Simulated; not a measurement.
# Sc: candidate structures

Aim: relax 3 candidate structures of Sc by the same steps and rank them by energy.


Method: DFT r2SCAN, scalar-relativistic, plane waves, PAW.

**1. The system as given**

It takes space group I4/mcm (No. 140, tetragonal). The conventional cell has a = 6.176 Å, b = 6.176 Å, c = 5.412 Å, α = 90.00°, β = 90.00°, γ = 90.00°. Sc (site symmetry m2m) is surrounded by 11 Sc at 2.86 to 3.38 Å.

Structure file:

```
Sc
1.0
    -3.08801    3.08801    2.70624
     3.08801   -3.08801    2.70624
     3.08801    3.08801   -2.70624
Sc
4
Cartesian
  2.0768 1.0112 0.0000
  1.0112 4.0992 0.0000
  2.0768 -1.0112 2.7062
  1.0112 2.0768 2.7062
```

This is candidate A: structure listed in a database for this formula (I4/mcm, No. 140).

**2. A first look at the start (candidate A)**

Input file input.yaml:

```yaml
crystal:
  lattice:
    - [-3.0880123167, 3.0880123167, 2.7062434742]
    - [3.0880123167, -3.0880123167, 2.7062434742]
    - [3.0880123167, 3.0880123167, -2.7062434742]
  atoms:
    - { symbol: Sc, position: [0.16373049, 0.33626951, 0.5] }
    - { symbol: Sc, position: [0.66373049, 0.16373049, 0.82746097] }
    - { symbol: Sc, position: [0.33626951, 0.83626951, 0.17253903] }
    - { symbol: Sc, position: [0.83626951, 0.66373049, 0.5] }
basis:
  ecutwfc: 500
kpoints:
  mp_grid: { grid: [4, 4, 4] }
hamiltonian:
  xc: r2scan
scf:
  occupations: { method: gaussian, width: 0.1 }
  lower_state_search: "off"
output:
  forces: true
  stress: true
  eigenvalues: true
```

The program printed (excerpt; [...] marks lines left out):

```text
Warning: RAYON_NUM_THREADS=1 ignored (pool sized by the plan → 1); use --threads N
[...]
Pseudopotentials: kind: paw
Pseudopotential: Sc, paw, valence charge 11, recommended cutoff 500 eV (meta_gga), Sc.paw
Functional definition: r2SCAN
[...]
Crystal: 4 atoms, lattice volume = 103.225 Å³
Basis set: ecut = 500 eV, 2609 PW (Γ), exchange–correlation on 160×160×160 points (64 copies of the dense FFT grid, shifted against one another)
Bands: 27, of which v1, the nominal top of the filled ones, is band 22 counted from 1 (21 counted from 0)
Symmetry: 16 space group operations
Space group: I4/mcm (ITA 140), of the structure as read, at distance tolerance 4.7e-5 Å
k-points: 13 of 64
[...]
SCF converged after 7 iterations
Free energy (F): -8561.473116 eV
[...]
E sigma→0 (E₀):  -8561.464159 eV
Entropy (-TS):   -0.017914 eV (-4.478 meV/atom)
Fermi energy:    8.696184 eV
[...]
--- Forces (eV/Å), atoms counted from 1 ---
  atom   1  Sc    -0.02064744     0.02064744     0.00000000
  atom   2  Sc     0.02064744     0.02064744    -0.00000000
  atom   3  Sc    -0.02064744    -0.02064744     0.00000000
  atom   4  Sc     0.02064744    -0.02064744    -0.00000000
[...]
--- Stress (GPa, compression-positive) ---
        0.030912       0.000000       0.000000
        0.000000       0.030912       0.000000
        0.000000       0.000000       0.917918
  P = ⅓ Tr σ = 0.3266 GPa (3.266 kbar)
--- Band table (eV; the first three rows and the last of 13) ---
[... band rows left out ...]
[...]
```

Wall time 5.8 s (1 thread of an x86-64 CPU, shared host); peak memory 0.69 GiB.

Read-out: pressure 0.3 GPa, largest force 0.03 eV/Å, gap on this mesh none (metal). By this gap the next run takes a mesh of 10×10×10.

**3. The relaxation (candidate A)**

Changes to input.yaml since step 2:

```diff
@@ -13,3 +13,3 @@
 kpoints:
-  mp_grid: { grid: [4, 4, 4] }
+  mp_grid: { grid: [10, 10, 10] }
 hamiltonian:
@@ -18,3 +18,2 @@
   occupations: { method: gaussian, width: 0.1 }
-  lower_state_search: "off"
 output:
@@ -23 +22,6 @@
   eigenvalues: true
+relax:
+  adjacent_minimum: "off"
+  f_tol: 0.01
+  max_steps: 80
+  cell: { stress_tol: 0.05 }
```

The program printed:

```text
Warning: RAYON_NUM_THREADS=1 ignored (pool sized by the plan → 1); use --threads N
Engine: dft, x86_64-unknown-linux-gnu
[... 3 set-up lines as earlier in the session ...]
  parameter k0 = 0.174
  parameter k1 = 0.065
  parameter a1 = 4.9479
  exchange = r2scan_x(k0 = k0, k1 = k1, a1 = a1)
  correlation = r2scan_c
Crystal: 4 atoms, lattice volume = 103.225 Å³
Basis set: ecut = 500 eV, 2609 PW (Γ), exchange–correlation on 160×160×160 points (64 copies of the dense FFT grid, shifted against one another)
Bands: 27, of which v1, the nominal top of the filled ones, is band 22 counted from 1 (21 counted from 0)
[... 2 set-up lines as earlier in the session ...]
k-points: 102 of 1000
Non-local potential: Sc, projectors of the file, l = 0: 3, l = 1: 2, l = 2: 3, l = 3: 1
PAW form: soft (Blöchl's): semilocal exchange-correlation on the pseudo side does not see the compensation charge
PAW frozen core: Sc, regenerated for the run's functional (the file was generated under x = pbe(κ = 0.804, μ = 0.2195149727645171), c = pbe(β = 0.06672455060314922))
PAW one-centre angular grid: Sc, 590 points (default); XC on 160 Gauss nodes
Initial density: superposition of atomic densities (neutral atoms: chi_scale 0, normalization atom), corrected by the library's trained network
Initial wavefunctions: pseudopotential atomic-orbital guess
Functional: x = r2scan, c = r2scan; τ floored in thin density (d = 2e-4 eV/Å³)
SCF iter   1: F=—  HF=-8561.378729 eV  |F-HF|=—  |Δ(HF+E_count)|=         —  Δρ=1.18e-2  dr2=1.33e-1  dr2_τ=1.65e-2  ethr=1.77e-3  ⟨swp⟩=5.9  Hψ=11933  notcnv=0
preconditioner: auto → Kerker (q_TF=auto, 2.367 Å⁻¹)  [metal: Δε(μ)=0.007 eV  Ē_g=2.382 eV  σ=0.100 eV  W_gap=0.04  n_scr=18 (ndim 8)  ℏωp=12.7 eV  f_vac=0.000  D(μ)=5.63/eV (n_scr^D=54)]
SCF iter   2: F=—  HF=-8561.464154 eV  |F-HF|=—  |Δ(HF+E_count)|=   8.54e-2  Δρ=6.11e-3  dr2=4.09e-2  dr2_τ=9.61e-4  ethr=3.03e-4  ⟨swp⟩=2.3  Hψ=5779  notcnv=0  defer=15
SCF iter   3: F=—  HF=-8561.460412 eV  |F-HF|=—  |Δ(HF+E_count)|=   3.74e-3  Δρ=1.45e-3  dr2=2.73e-3  dr2_τ=2.04e-4  ethr=9.29e-5  ⟨swp⟩=3.0  Hψ=5348  notcnv=0  defer=15
SCF iter   4: F=—  HF=-8561.461234 eV  |F-HF|=—  |Δ(HF+E_count)|=   8.21e-4  Δρ=4.26e-4  dr2=2.71e-4  dr2_τ=4.56e-6  ethr=6.21e-6  ⟨swp⟩=2.5  Hψ=4029  notcnv=0  defer=15
SCF iter   5: F=—  HF=-8561.461308 eV  |F-HF|=—  |Δ(HF+E_count)|=   7.42e-5  Δρ=8.48e-5  dr2=7.87e-6  dr2_τ=3.26e-7  ethr=6.15e-7  ⟨swp⟩=2.2  Hψ=3672  notcnv=0  defer=15
SCF iter   6: F=—  HF=-8561.461310 eV  |F-HF|=—  |Δ(HF+E_count)|=   1.82e-6  Δρ=2.60e-5  dr2=9.16e-7  dr2_τ=1.82e-8  ethr=1.79e-8  ⟨swp⟩=2.7  Hψ=4470  notcnv=0  defer=15
SCF iter   7: F=-8561.461310 eV  HF=-8561.461310 eV  |F-HF|=1.24e-8  |Δ(HF+E_count)|=   3.03e-7  Δρ=6.65e-6  dr2=5.51e-8  dr2_τ=2.15e-9  ethr=2.27e-10  ⟨swp⟩=3.8  Hψ=9961  notcnv=0
the search or the solves at the SCF's close seem to have found levels that the self-consistency loop had missed (the run counts 1). By its estimate they hold under 1e-12 electrons; where the run keeps them, the occupations were computed again with them
SCF 1 converged in 7 iterations: F = -8561.461310 eV  dr2 = 5.51e-8
relax step   1: F+E_penalty+E_count = -8561.46130997 eV  Δ(F+E_penalty+E_count) = +0.000e0 eV  max|allowed force component| = 1.640e-2 eV/Å  Δτ_max = 0.0000 Å  P = +0.346 GPa  Ω = 103.225 Å³  (7 SCF iters, dr2 threshold 1.00e-7 eV, accepted)
Crystal: 4 atoms, lattice volume = 104.112 Å³
Basis set: ecut = 500 eV, 2641 PW (Γ), exchange–correlation on 160×160×160 points (64 copies of the dense FFT grid, shifted against one another)
Initial density: handed on by an earlier stage of this run
Initial wavefunctions: those handed on with the density
iter 1 solved again at ethr=2.20e-6 eV; its pass at ethr=3.10e-3 eV (dr2=9.67e-4 eV) is discarded
SCF iter   1: F=—  HF=-8561.453660 eV  |F-HF|=—  |Δ(HF+E_count)|=         —  Δρ=7.85e-4  dr2=9.34e-4  dr2_τ=8.06e-3  ethr=2.20e-6  ⟨swp⟩=2.1  Hψ=15225  notcnv=0
preconditioner: auto → Kerker (q_TF=auto, 2.363 Å⁻¹)  [metal: Δε(μ)=0.007 eV  Ē_g=2.309 eV  σ=0.100 eV  W_gap=0.04  n_scr=18 (ndim 8)  ℏωp=12.6 eV  f_vac=0.000  D(μ)=5.33/eV (n_scr^D=46)]
SCF iter   2: F=—  HF=-8561.462837 eV  |F-HF|=—  |Δ(HF+E_count)|=   9.18e-3  Δρ=3.96e-4  dr2=3.37e-4  dr2_τ=4.05e-6  ethr=2.12e-6  ⟨swp⟩=2.0  Hψ=5026  notcnv=0
SCF iter   3: F=—  HF=-8561.462786 eV  |F-HF|=—  |Δ(HF+E_count)|=   5.13e-5  Δρ=1.46e-4  dr2=5.83e-5  dr2_τ=1.44e-6  ethr=7.65e-7  ⟨swp⟩=2.0  Hψ=3254  notcnv=0
SCF iter   4: F=—  HF=-8561.462774 eV  |F-HF|=—  |Δ(HF+E_count)|=   1.16e-5  Δρ=4.28e-5  dr2=3.31e-6  dr2_τ=2.07e-7  ethr=1.32e-7  ⟨swp⟩=2.0  Hψ=3351  notcnv=0
SCF iter   5: F=—  HF=-8561.462774 eV  |F-HF|=—  |Δ(HF+E_count)|=   7.40e-8  Δρ=2.16e-5  dr2=4.98e-7  dr2_τ=2.33e-8  ethr=7.53e-9  ⟨swp⟩=2.0  Hψ=3361  notcnv=0
SCF iter   6: F=-8561.462774 eV  HF=-8561.462774 eV  |F-HF|=3.95e-9  |Δ(HF+E_count)|=   1.56e-7  Δρ=7.19e-6  dr2=7.30e-8  dr2_τ=1.25e-9  ethr=9.09e-10  ⟨swp⟩=4.3  Hψ=8792  notcnv=0
SCF 2 converged in 6 iterations: F = -8561.462774 eV  dr2 = 7.30e-8
relax step   2: F+E_penalty+E_count = -8561.46277408 eV  Δ(F+E_penalty+E_count) = -1.464e-3 eV  max|allowed force component| = 9.504e-3 eV/Å  Δτ_max = 0.0047 Å  P = -0.118 GPa  Ω = 104.112 Å³  energy of the carried Pulay correction = -4.350e-4 eV  (6 SCF iters, dr2 threshold 4.00e-7 eV, accepted)
Crystal: 4 atoms, lattice volume = 103.896 Å³
iter 1 solved again at ethr=1.04e-7 eV; its pass at ethr=3.10e-3 eV (dr2=4.57e-5 eV) is discarded
SCF iter   1: F=—  HF=-8561.462570 eV  |F-HF|=—  |Δ(HF+E_count)|=         —  Δρ=1.61e-4  dr2=4.46e-5  dr2_τ=4.18e-4  ethr=1.04e-7  ⟨swp⟩=2.0  Hψ=14300  notcnv=0
preconditioner: auto → Kerker (q_TF=auto, 2.364 Å⁻¹)  [metal: Δε(μ)=0.005 eV  Ē_g=2.311 eV  σ=0.100 eV  W_gap=0.03  n_scr=18 (ndim 8)  ℏωp=12.6 eV  f_vac=0.000  D(μ)=5.32/eV (n_scr^D=46)]
SCF iter   2: F=—  HF=-8561.463003 eV  |F-HF|=—  |Δ(HF+E_count)|=   4.34e-4  Δρ=8.85e-5  dr2=1.80e-5  dr2_τ=2.05e-7  ethr=1.01e-7  ⟨swp⟩=2.0  Hψ=5020  notcnv=0
SCF iter   3: F=—  HF=-8561.462996 eV  |F-HF|=—  |Δ(HF+E_count)|=   7.05e-6  Δρ=3.07e-5  dr2=1.91e-6  dr2_τ=7.24e-8  ethr=4.10e-8  ⟨swp⟩=2.0  Hψ=3303  notcnv=0
SCF iter   4: F=—  HF=-8561.462996 eV  |F-HF|=—  |Δ(HF+E_count)|=   2.77e-7  Δρ=1.32e-5  dr2=1.81e-7  dr2_τ=1.31e-8  ethr=4.34e-9  ⟨swp⟩=2.0  Hψ=3364  notcnv=0
SCF iter   5: F=-8561.462996 eV  HF=-8561.462996 eV  |F-HF|=8.49e-9  |Δ(HF+E_count)|=   5.28e-8  Δρ=5.54e-6  dr2=2.61e-8  dr2_τ=1.97e-9  ethr=9.13e-11  ⟨swp⟩=4.1  Hψ=8466  notcnv=0
SCF 3 converged in 5 iterations: F = -8561.462996 eV  dr2 = 2.61e-8
relax step   3: F+E_penalty+E_count = -8561.46299593 eV  Δ(F+E_penalty+E_count) = -2.218e-4 eV  max|allowed force component| = 4.753e-4 eV/Å  Δτ_max = 0.0012 Å  P = -0.010 GPa  Ω = 103.896 Å³  energy of the carried Pulay correction = -3.295e-4 eV  (5 SCF iters, dr2 threshold 4.02e-8 eV, accepted)
Initial wavefunctions: pseudopotential atomic-orbital guess (no wavefunctions were taken with the density)
iter 1 solved again at ethr=5.25e-7 eV; its pass at ethr=3.10e-3 eV (dr2=2.31e-4 eV) is discarded
SCF iter   1: F=—  HF=-8561.463365 eV  |F-HF|=—  |Δ(HF+E_count)|=         —  Δρ=2.41e-5  dr2=8.92e-8  dr2_τ=7.32e-7  ethr=5.25e-7  ⟨swp⟩=2.7  Hψ=18362  notcnv=0
eigensolver tolerance schedule: the retry pair's looser diagonalisation over-reported the residual by 2590.29 of it (diagonalisation noise at 0.78 of the residual, at the tolerance the schedule requests for it); recorded, not acted on — ethr = c·dr2/N_el stays at c = 1.0e-1
preconditioner: auto → Kerker (q_TF=auto, 2.364 Å⁻¹)  [metal: Δε(μ)=0.003 eV  Ē_g=2.311 eV  σ=0.100 eV  W_gap=0.02  n_scr=18 (ndim 8)  ℏωp=12.6 eV  f_vac=0.000  D(μ)=5.33/eV (n_scr^D=46)]
SCF iter   2: F=—  HF=-8561.463365 eV  |F-HF|=—  |Δ(HF+E_count)|=   3.96e-7  Δρ=1.28e-5  dr2=3.01e-8  dr2_τ=3.31e-8  ethr=2.03e-10  ⟨swp⟩=2.9  Hψ=5349  notcnv=0
SCF iter   3: F=—  HF=-8561.463365 eV  |F-HF|=—  |Δ(HF+E_count)|=   5.56e-8  Δρ=1.21e-6  dr2=2.27e-9  dr2_τ=1.18e-10  ethr=6.85e-11  ⟨swp⟩=2.0  Hψ=4499  notcnv=0
SCF iter   4: F=—  HF=-8561.463365 eV  |F-HF|=—  |Δ(HF+E_count)|=  4.78e-10  Δρ=4.66e-7  dr2=3.17e-10  dr2_τ=1.91e-11  ethr=5.16e-12  ⟨swp⟩=2.0  Hψ=3334  notcnv=0
SCF iter   5: F=-8561.463365 eV  HF=-8561.463365 eV  |F-HF|=3.64e-12  |Δ(HF+E_count)|=  5.46e-12  Δρ=9.13e-8  dr2=1.42e-11  dr2_τ=7.32e-13  ethr=1.00e-12  ⟨swp⟩=2.5  Hψ=8839  notcnv=0
SCF 4 converged in 5 iterations: F = -8561.463365 eV  dr2 = 1.42e-11
relax step   4: F+E_penalty+E_count = -8561.46336479 eV  Δ(F+E_penalty+E_count) = -3.689e-4 eV  max|allowed force component| = 4.906e-4 eV/Å  Δτ_max = 0.0000 Å  P = -0.008 GPa  Ω = 103.896 Å³  stress off target by 1.36e-2 GPa  SCF on the basis re-selected at this cell (its energy is not comparable with the rows above)  (5 SCF iters)
basis re-selected at this cell: Δ(F+E_penalty+E_count) = -3.689e-4 eV, ΔP = +0.002 GPa vs the last step (what re-selecting the basis moved, of the pressure what is left beyond the Pulay correction that the steps carried, after the strain that the cell walked since its last selection, with what the two solves' SCF thresholds leave and, on support functions, any second-order correction that the steps lacked; it is no measure of the basis error at this ecutwfc). This SCF's stress stands 1.36e-2 GPa from its target on what of the cell is left free (relax.cell.stress_tol is 5.00e-2 GPa) and its largest allowed force component is 4.91e-4 eV/Å (relax.f_tol is 1.00e-2 eV/Å): within both
SCF converged after 5 iterations
Free energy (F): -8561.463365 eV
Harris-Foulkes:  -8561.463365 eV  (|F-HF|=3.64e-12)
Internal energy: -8561.436712 eV  (E = F + TS)
E sigma→0 (E₀):  -8561.450038 eV
Entropy (-TS):   -0.026653 eV (-6.663 meV/atom)
Fermi energy:    8.590755 eV
--- Per-component energies (eV) ---
  E_band       = -747.614655
  E_kinetic    = 1040.819650
  E_local      = -3575.577276  (includes V_loc(G=0)·N_el)
  E_nonlocal   = 329.570712
  E_hartree    = 1235.695435
  E_xc         = -399.199457
  E_vxc        = -564.457368  (∫ρ·V_xc dr)
  E_paw        = -3856.547144  (= ΣΔE_a)
  E_vpaw       = -486.758564  (= ΣTr[D̂ρ^β])
  E_aug_tail   = 0.000020  (compensation charges beyond the density's cutoff)
  E_vtau       = 37.397398  (kinetic-family band-sum trace: ∫τ·v_τ [+ j·A + Jᵃ·Aᵃ] dr)
  E_ewald      = -3335.244685
  E_core_change = -0.953968  (= ΣΔE_core)
  E_smearing   = -0.026653  (= −TS)
  E_closure    = -0.000000  (closes the sum)
  Σ components = -8561.463365   (vs F -8561.463365, Δ=0.00e0)
--- Forces (eV/Å), atoms counted from 1 ---
  atom   1  Sc    -0.00049056     0.00049056    -0.00000000
  atom   2  Sc     0.00049056     0.00049056     0.00000000
  atom   3  Sc    -0.00049056    -0.00049056     0.00000000
  atom   4  Sc     0.00049056    -0.00049056    -0.00000000
  max |Σ_I F_I| component: 2.60e-18 eV/Å
--- Stress (GPa, compression-positive) ---
       -0.013649       0.000000       0.000000
        0.000000      -0.013649      -0.000000
        0.000000       0.000000       0.004276
  P = ⅓ Tr σ = -0.0077 GPa (-0.077 kbar)
--- Band table (eV; the first three rows and the last of 102) ---
  k-point 0: bands = ["-42.9308", "-42.8635", "-42.8182", "-42.8182", "-20.7161", "-20.6479", "-20.6479", "-20.6019", "-20.6019", "-20.5796", "-20.5489", "-20.5186", "-20.4252", "-20.3809", "-20.2343", "-20.2343", "3.3878", "7.6707", "7.9584", "8.2594", "8.2594", "8.2876", "8.9872", "9.6984", "9.6984", "10.1778", "10.1778"]
  k-point 1: bands = ["-42.9285", "-42.8640", "-42.8201", "-42.8183", "-20.7133", "-20.6579", "-20.6480", "-20.6246", "-20.6031", "-20.5499", "-20.5408", "-20.5076", "-20.4312", "-20.3819", "-20.2450", "-20.2352", "3.4856", "7.7110", "7.9722", "8.1039", "8.2512", "8.2664", "8.9465", "9.7017", "9.7096", "10.1233", "10.1331"]
  k-point 2: bands = ["-42.9219", "-42.8651", "-42.8256", "-42.8183", "-20.7028", "-20.6790", "-20.6482", "-20.6441", "-20.6016", "-20.5229", "-20.5167", "-20.4832", "-20.4477", "-20.3848", "-20.2716", "-20.2377", "3.7730", "7.8230", "7.8596", "7.9569", "8.0094", "8.2253", "8.8744", "9.7150", "9.7390", "10.0139", "10.1333"]
  k-point 101: bands = ["-42.8700", "-42.8542", "-42.8535", "-42.8535", "-20.8034", "-20.7326", "-20.6460", "-20.5747", "-20.5573", "-20.5573", "-20.4735", "-20.4083", "-20.4083", "-20.4040", "-20.2904", "-20.2904", "6.7902", "6.7902", "7.0048", "7.4290", "7.6178", "8.6430", "9.2780", "9.3884", "9.3884", "9.7741", "10.0058"]
--- Relaxed structure (3 steps of the walk, 3 accepted, 1 SCFs on fresh bases) ---
  F+E_penalty+E_count = -8561.46336479 eV   max|allowed force component| = 4.906e-4 eV/Å   (the final SCF, on the basis selected at the relaxed cell)
  cell:  # Å, volume = 103.8961 Å³
    - [-3.085874886645582, 3.085874886645582, 2.7276121265784328]
    - [3.085874886645582, -3.085874886645582, 2.7276121265784328]
    - [3.085874886645582, 3.085874886645582, -2.7276121265784328]
  atoms:
    - { symbol: Sc, position: [0.16413004020615893, 0.3358699597938411, 0.5] }
    - { symbol: Sc, position: [0.6641300402061591, 0.16413004020615893, 0.828260080412318] }
    - { symbol: Sc, position: [0.335869959793841, 0.835869959793841, 0.17173991958768203] }
    - { symbol: Sc, position: [0.835869959793841, 0.664130040206159, 0.5] }
```

Run time: 83 s. Hardware: 1 thread of an x86-64 CPU, shared host; peak memory 0.88 GiB.

Step by step:

```
step  energy from step 1 (eV/cell)  largest force component (eV/Å)  pressure (GPa)  volume (Å³)
   1                        0.0000                          0.0164            0.35       103.23
   2                       -0.0015                          0.0095           -0.12       104.11
   3                       -0.0017                          0.0005           -0.01       103.90
   4                       -0.0021                          0.0005           -0.01       103.90
```

Step 1 is the start. Step 4 repeats the geometry before it on a plane-wave basis chosen anew for that cell, so its energy need not be comparable with the rows above.

Lengths and angles in the start's conventional setting:

|  | before | after | change |
| --- | --- | --- | --- |
| a (Å) | 6.176 | 6.172 | -0.1 % |
| b (Å) | 6.176 | 6.172 | -0.1 % |
| c (Å) | 5.412 | 5.455 | +0.8 % |
| volume (Å³/atom) | 25.81 | 25.97 | +0.7 % |
| shortest distance (Å) | 2.860 | 2.865 | +0.2 % |
| space group (0.01 Å) | I4/mcm | I4/mcm | same |

Forces and stress were held to the start's 16 operations: a distortion of lower symmetry was not tested.

**4. Candidate B: bcc type (Im-3m, No. 229)**

Symmetry: Im-3m, No. 229, cubic system. Conventional cell: a = 3.804 Å, b = 3.804 Å, c = 3.804 Å, α = 90.00°, β = 90.00°, γ = 90.00°. Around Sc (site symmetry m-3m) lie 8 Sc at 3.29 Å.

```cif
data_structure
_symmetry_space_group_name_H-M 'Im-3m'
_symmetry_Int_Tables_number 229
_cell_length_a 3.8037
_cell_length_b 3.8037
_cell_length_c 3.8037
_cell_angle_alpha 90.000
_cell_angle_beta 90.000
_cell_angle_gamma 90.000
_cell_volume 55.03
loop_
_atom_site_label
_atom_site_type_symbol
_atom_site_symmetry_multiplicity
_atom_site_Wyckoff_symbol
_atom_site_fract_x
_atom_site_fract_y
_atom_site_fract_z
_atom_site_occupancy
Sc1 Sc 2 a 0.00000 0.00000 0.00000 1
```

**5. Quick check of gap, pressure and forces (candidate B)**

Input file input.yaml:

```yaml
crystal:
  lattice:
    - [-1.901849289, 1.901849289, 1.901849289]
    - [1.901849289, -1.901849289, 1.901849289]
    - [1.901849289, 1.901849289, -1.901849289]
  atoms:
    - { symbol: Sc, position: [0.0, 0.0, 0.0] }
basis:
  ecutwfc: 500
kpoints:
  mp_grid: { grid: [6, 6, 6] }
hamiltonian:
  xc: r2scan
scf:
  occupations: { method: gaussian, width: 0.1 }
  lower_state_search: "off"
output:
  forces: true
  stress: true
  eigenvalues: true
```

The program printed (excerpt; [...] marks lines left out):

```text
Warning: RAYON_NUM_THREADS=1 ignored (pool sized by the plan → 1); use --threads N
[...]
[... 3 set-up lines as earlier in the session ...]
[...]
Crystal: 1 atoms, lattice volume = 27.516 Å³
Basis set: ecut = 500 eV, 683 PW (Γ), exchange–correlation on 100×100×100 points (64 copies of the dense FFT grid, shifted against one another)
[...]
Fermi energy:    8.162113 eV
[...]
--- Forces (eV/Å), atoms counted from 1 ---
  atom   1  Sc    -0.00000000     0.00000000    -0.00000000
[...]
--- Stress (GPa, compression-positive) ---
       -4.461790       0.000000      -0.000000
        0.000000      -4.461790       0.000000
       -0.000000       0.000000      -4.461790
  P = ⅓ Tr σ = -4.4618 GPa (-44.618 kbar)
--- Band table (eV; the first three rows and the last of 16) ---
  k-point 0: bands = ["-43.8886", "-21.3435", "-21.3435", "-21.3435", "2.8334", "9.7238", "9.7238", "9.7238", "10.8984", "10.8984"]
[...]
```

Run time: 0.88 s. Hardware: 1 thread of an x86-64 CPU, shared host; peak memory 0.38 GiB.

Read-out: pressure -4.5 GPa, largest force 0.00 eV/Å, gap on this mesh none (metal). With stress or forces this large, a rough relaxation on a coarse mesh goes ahead of the careful one.

(Continued in part 2 of 3.)
